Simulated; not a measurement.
**SbAs: stress in a strained cell**

SbAs is deformed so: equal xx and yy strain of -1 %. What stress and forces result, by LAPW, PAW and all-electron datasets made for the crystal?

Computed with an electronic-structure code (DFT PBEsol, scalar-relativistic, unless a step's input says otherwise).

## 1. The starting structure

Symmetry: R-3m, No. 166, trigonal system. The conventional cell has a = 4.025 Å, b = 4.025 Å, c = 10.837 Å, α = 90.00°, β = 90.00°, γ = 120.00°. Sb (site symmetry -3m) is surrounded by 6 As at 2.94 Å. Around As (site symmetry -3m) lie 6 Sb at 2.94 Å.

Coordinates:

```
CELL_PARAMETERS angstrom
2.01275 1.16206 3.61233
-2.01275 1.16206 3.61233
0.00000 -2.32412 3.61233
ATOMIC_POSITIONS crystal
Sb 0.50000 0.50000 0.50000
As 0.00000 0.00000 0.00000
```

Atoms are numbered in the order of the input: Sb1, As2.

## 2. After the deformation

Space group R-3m before, R-3m after.

## 3. LAPW, all electrons

File input.yaml:

```yaml
crystal:
  lattice:
    - [1.9926213719, 1.1504404854, 3.61233]
    - [-1.9926213719, 1.1504404854, 3.61233]
    - [0.0, -2.300880971, 3.61233]
  atoms:
    - { symbol: Sb, position: [0.5, 0.5, 0.5] }
    - { symbol: As, position: [0.0, 0.0, 0.0] }
kpoints:
  mp_grid: { grid: [11, 11, 11] }
  band_path:
    path:
      - [0.0, 0.0, 0.0]
      - [0.5, 0.5, 0.5]
      - [0.7657153493, 0.2342846507, 0.5]
      - [0.5, -0.2342846507, 0.2342846507]
      - [0.5, 0.0, 0.0]
      - [0.0, 0.0, 0.0]
      - [0.3671423253, -0.3671423253, 0.0]
      - [0.6328576747, 0.0, 0.3671423253]
      - [0.5, 0.0, 0.5]
    npoints: 5
scf:
  occupations: { method: fermi_dirac, width: 0.05 }
hamiltonian:
  xc: pbesol
  pseudopotentials: { kind: all_electron, lapw: { basis_error: 0.001 } }
output:
  forces: true
  stress: true
  eigenvalues: true
```

The run is started by

```sh
> dft run input.yaml --threads 1 --pin off --max-ram 3072MiB --backend cpu --events-out ev --progress --plain --runs-dir out
```

The program printed, shortened:

```text
LAPW: plane waves up to 7.394 Å⁻¹, error target 1.0e-3 eV per atom; small_component_spin mean_spin; As in spheres of 1.415 Å, 23 of its electrons in bands, Dirac shells []; Sb in spheres of 1.510 Å, 23 of its electrons in bands, Dirac shells []
[...]
Pseudopotentials: kind: all_electron
Pseudopotential: Sb, LAPW, valence charge 23, Koelling and Harmon's equation, gaussian nucleus
Pseudopotential: As, LAPW, valence charge 23, Koelling and Harmon's equation, gaussian nucleus
Functional definition: PBEsol
[...]
Crystal: 2 atoms, lattice volume = 49.685 Å³
Basis set: ecut = 208.30897563864482 eV, 339 PW (Γ), FFT grids on a1−a3, a2−a3, a3, exchange–correlation at level 2
Bands: 28, of which v1, the nominal top of the filled ones, is band 23 counted from 1 (22 counted from 0)
Symmetry: 12 space group operations
Space group: R-3m (ITA 166), of the structure as read, at distance tolerance 3.7e-5 Å
k-points: 146 of 1331
[...]
SCF iter   1: F=—  HF=-237772.600664 eV  |F-HF|=—  |Δ(HF+E_count)|=         —  Δρ=1.70e-2  dr2=2.66e-1  ethr=5.78e-4  ⟨swp⟩=2.4  Hψ=25955  notcnv=0
[...]
SCF iter   7: F=-237772.526726 eV  HF=-237772.526726 eV  |F-HF|=1.11e-8  |Δ(HF+E_count)|=   1.10e-7  Δρ=6.27e-6  dr2=1.92e-8  ethr=5.74e-10  ⟨swp⟩=2.1  Hψ=12169  notcnv=0
[...]
NSCF: frozen V_eff on 41 k-points
SCF converged after 7 iterations
Free energy (F): -237772.526726 eV
[...]
E sigma→0 (E₀):  -237772.522721 eV
Entropy (-TS):   -0.008010 eV (-4.005 meV/atom)
Fermi energy:    12.339684 eV
[...]
--- Forces (eV/Å), atoms counted from 1 ---
  atom   1  Sb    -0.00000000     0.00000000     0.00000000
  atom   2  As     0.00000000     0.00000000     0.00000000
[...]
--- Stress (GPa, compression-positive) ---
       -1.469947      -0.000000      -0.000000
       -0.000000      -1.469947       0.000000
       -0.000000       0.000000      -5.747500
  P = ⅓ Tr σ = -2.8958 GPa (-28.958 kbar)
--- Band table (eV; the first three rows and the last of 146) ---
[...]
```

Wall time 43 s (1 thread of Arm Neoverse V1, shared host); peak memory 0.57 GiB.

In short: pressure -2.90 GPa; no gap.

## 4. Frozen-core PAW

File input.yaml:

```yaml
crystal:
  lattice:
    - [1.9926213719, 1.1504404854, 3.61233]
    - [-1.9926213719, 1.1504404854, 3.61233]
    - [0.0, -2.300880971, 3.61233]
  atoms:
    - { symbol: Sb, position: [0.5, 0.5, 0.5] }
    - { symbol: As, position: [0.0, 0.0, 0.0] }
kpoints:
  mp_grid: { grid: [11, 11, 11] }
scf:
  occupations: { method: fermi_dirac, width: 0.05 }
hamiltonian:
  xc: pbesol
  pseudopotentials: { kind: paw }
output:
  forces: true
  stress: true
  eigenvalues: true
  efg: { contact_densities: true }
  write_density: true
  write_potential: true
  elf: true
  volumetric_format: npy
```

The run is started by

```sh
> dft run input.yaml --threads 1 --pin off --max-ram 3072MiB --backend cpu --events-out ev --progress --plain --runs-dir out
```

The program printed, shortened:

```text
Sb: output.efg is read without spin–orbit coupling, which moves field gradients at and beside such atoms by some per cent and up to a factor of two; PAW files take it under magnetization.noncollinear and magnetization.spin_orbit
[...]
Pseudopotentials: kind: paw
Pseudopotential: Sb, paw, valence charge 15, recommended cutoff 420 eV (normal)
Pseudopotential: As, paw, valence charge 15, recommended cutoff 420 eV (normal)
[... 1 set-up line as earlier in the session ...]
[...]
Crystal: 2 atoms, lattice volume = 49.685 Å³
Basis set: ecut = 420 eV, 985 PW (Γ), exchange–correlation on 60×60×60 points (8 copies of the dense FFT grid, shifted against one another)
Bands: 19, of which v1, the nominal top of the filled ones, is band 15 counted from 1 (14 counted from 0)
[... 2 set-up lines as earlier in the session ...]
k-points: 146 of 1331
[...]
  atom   1  Sb     0.00000000    -0.00000000     0.00000000
  atom   2  As     0.00000000     0.00000000     0.00000000
[...]
--- Stress (GPa, compression-positive) ---
       -1.482057       0.000000       0.000000
       -0.000000      -1.482057       0.000000
        0.000000       0.000000      -5.765184
  P = ⅓ Tr σ = -2.9098 GPa (-29.098 kbar)
--- PAW observables at the nuclei: V_zz in 10²¹ V/m², potentials from the cell's mean, atoms counted from 1 ---
  atom   1  Sb V_zz =    +2.698576   η = 0.0000   by run symmetry: allowed
            electrostatic potential = -8409.371899 V   contact ρ = 1348208.654707 e/Å³
  atom   2  As V_zz =    +4.481497   η = 0.0000   by run symmetry: allowed
            electrostatic potential = -4516.872307 V   contact ρ = 235077.628416 e/Å³
--- Band table (eV; the first three rows and the last of 146) ---
  k-point 0: bands = ["-25.2276", "-25.2240", "-25.2240", "-25.2035", "-25.2035", "-18.6844", "-18.6809", "-18.6809", "-18.6786", "-18.6786", "-3.0491", "5.3749", "7.8922", "9.2366", "9.2366", "14.0892", "14.0892", "14.5658", "15.1435"]
[...]
```

Wall time 13 s (1 thread of Arm Neoverse V1, shared host); peak memory 0.46 GiB.

Result: pressure -2.91 GPa; no gap; Vzz Sb1 2.70 (η = 0.00), As2 4.48 (η = 0.00) (10²¹ V/m²).

The fields are shown in the conventional cell of this run's space group, carried over from its grid by interpolation.

Density in a lattice plane of the grid's cell (edges 3.99 and 10.84 Å, at 0.000 of the third edge), which holds Sb and As.

Ten even steps from ' ' (0.03 e/Å³) to '@' (33.81 e/Å³):
```
..              
                
                
                
                
                
                
                
..              
**..          ..
..              
                
                
                
                
                
                
                
..              
@@::          ::
```
Columns run along the first of these edges and rows up along the second, over one cell in 8 and 20 even steps from the bottom left corner. Atoms in the plane (fractional): Sb at (0.00, 0.50), As at (0.00, 0.00).

ELF in the same plane.

Ten even steps from '0' (0.00) to '9' (0.64):
```
69942499
88666668
33466643
01466641
01368631
01489841
33489843
56667666
14642464
01541451
14642464
56667666
33489843
01489841
01368631
01466641
33466643
88666668
69942499
66951596
```
Columns run along the first of these edges and rows up along the second, over one cell in 8 and 20 even steps from the bottom left corner. Atoms in the plane (fractional): Sb at (0.00, 0.50), As at (0.00, 0.00).

Both are smooth fields of the valence electrons: close to the nuclei they are not physical.

The highest ELF values outside the cores: 0.67 in the shell around As, 0.9 Å from As.

## 5. Datasets made for this crystal

Changes to input.yaml since step 4:

```diff
@@ -14,3 +14,3 @@
   xc: pbesol
-  pseudopotentials: { kind: paw }
+  pseudopotentials: { kind: all_electron, datasets: crystal }
 output:
@@ -20,5 +20 @@
   efg: { contact_densities: true }
-  write_density: true
-  write_potential: true
-  elf: true
-  volumetric_format: npy
```

The run is started by

```sh
> dft run input.yaml --threads 1 --pin off --max-ram 3072MiB --backend cpu --events-out ev --progress --plain --runs-dir out
```

The program printed, shortened:

```text
[...]
Sb: output.efg is read without spin–orbit coupling, which moves field gradients at and beside such atoms by some per cent and up to a factor of two; PAW files take it under magnetization.noncollinear and magnetization.spin_orbit
[...]
[... 1 set-up line as earlier in the session ...]
Pseudopotential: Sb, paw, valence charge 15, recommended cutoff 180 eV (normal), Koelling and Harmon's equation, gaussian nucleus
Pseudopotential: As, paw, valence charge 5, recommended cutoff 180 eV (normal), Koelling and Harmon's equation, gaussian nucleus
[... 1 set-up line as earlier in the session ...]
[...]
Crystal: 2 atoms, lattice volume = 49.685 Å³
Basis set: ecut = 180 eV, 283 PW (Γ), exchange–correlation on 40×40×40 points (8 copies of the dense FFT grid, shifted against one another)
Bands: 9, of which v1, the nominal top of the filled ones, is band 5 counted from 1 (4 counted from 0)
[... 1 set-up line as earlier in the session ...]
[...]
--- Forces (eV/Å), atoms counted from 1 ---
  atom   1  Sb     0.00000000    -0.00000000     0.00000000
  atom   2  As     0.00000000     0.00000000     0.00000000
[...]
--- Stress (GPa, compression-positive) ---
       -1.480314      -0.000000       0.000000
        0.000000      -1.480314       0.000000
        0.000000       0.000000      -5.758612
  P = ⅓ Tr σ = -2.9064 GPa (-29.064 kbar)
  It holds what live shells' own plane waves past their cutoff add
--- PAW observables at the nuclei: V_zz in 10²¹ V/m², potentials from the cell's mean, atoms counted from 1 ---
  atom   1  Sb V_zz =    +2.647951   η = 0.0000   by run symmetry: allowed
            electrostatic potential = -8407.415540 V   contact ρ = 1348080.200934 e/Å³
  atom   2  As V_zz =    +4.484294   η = 0.0000   by run symmetry: allowed
            electrostatic potential = -4515.213221 V   contact ρ = 235146.775865 e/Å³
--- Band table (eV; the first three rows and the last of 146) ---
  k-point 0: bands = ["-1.1618", "7.2632", "9.7781", "11.1221", "11.1221", "15.9746", "15.9746", "16.4515"]
[...]
```

Run time: 9.4 s. Hardware: 1 thread of Arm Neoverse V1, shared host; peak memory 0.47 GiB.

Read from it: pressure -2.91 GPa; no gap; Vzz Sb1 2.65 (η = 0.00), As2 4.48 (η = 0.00) (10²¹ V/m²).

## 6. Stress and forces compared

Stress (GPa, compression positive):

```csv
method,xx,yy,zz,yz,xz,xy
LAPW,-1.47,-1.47,-5.75,0.00,0.00,0.00
PAW,-1.48,-1.48,-5.77,0.00,0.00,0.00
crystal datasets,-1.48,-1.48,-5.76,0.00,0.00,0.00
```

| method | pressure (GPa) | Vzz Sb1 (10²¹ V/m²) | Vzz As2 (10²¹ V/m²) | SCF cycles, all passes |
| --- | --- | --- | --- | --- |
| LAPW | -2.90 | – | – | 7 |
| PAW | -2.91 | 2.70 | 4.48 | 7 |
| crystal datasets | -2.91 | 2.65 | 4.48 | 9 |

## 7. Summary of results

| quantity | value |
| --- | --- |
| pressure | LAPW -2.90, PAW -2.91, crystal datasets -2.91 GPa |
| largest shear or deviatoric stress (LAPW) | 2.85 GPa |

The largest part of the stress beyond the pressure is 2.85 GPa in size, in the zz component; the atoms are carried along and not relaxed. No run of the undeformed cell stands beside it, so the pressure holds what the given cell had before the change. PAW: stress within 0.02 GPa of LAPW. Crystal datasets: stress within 0.01 GPa of LAPW. Spin-orbit coupling is left out, though the cell holds Sb; in elements this heavy it can shift bands and gaps by tenths of an eV.
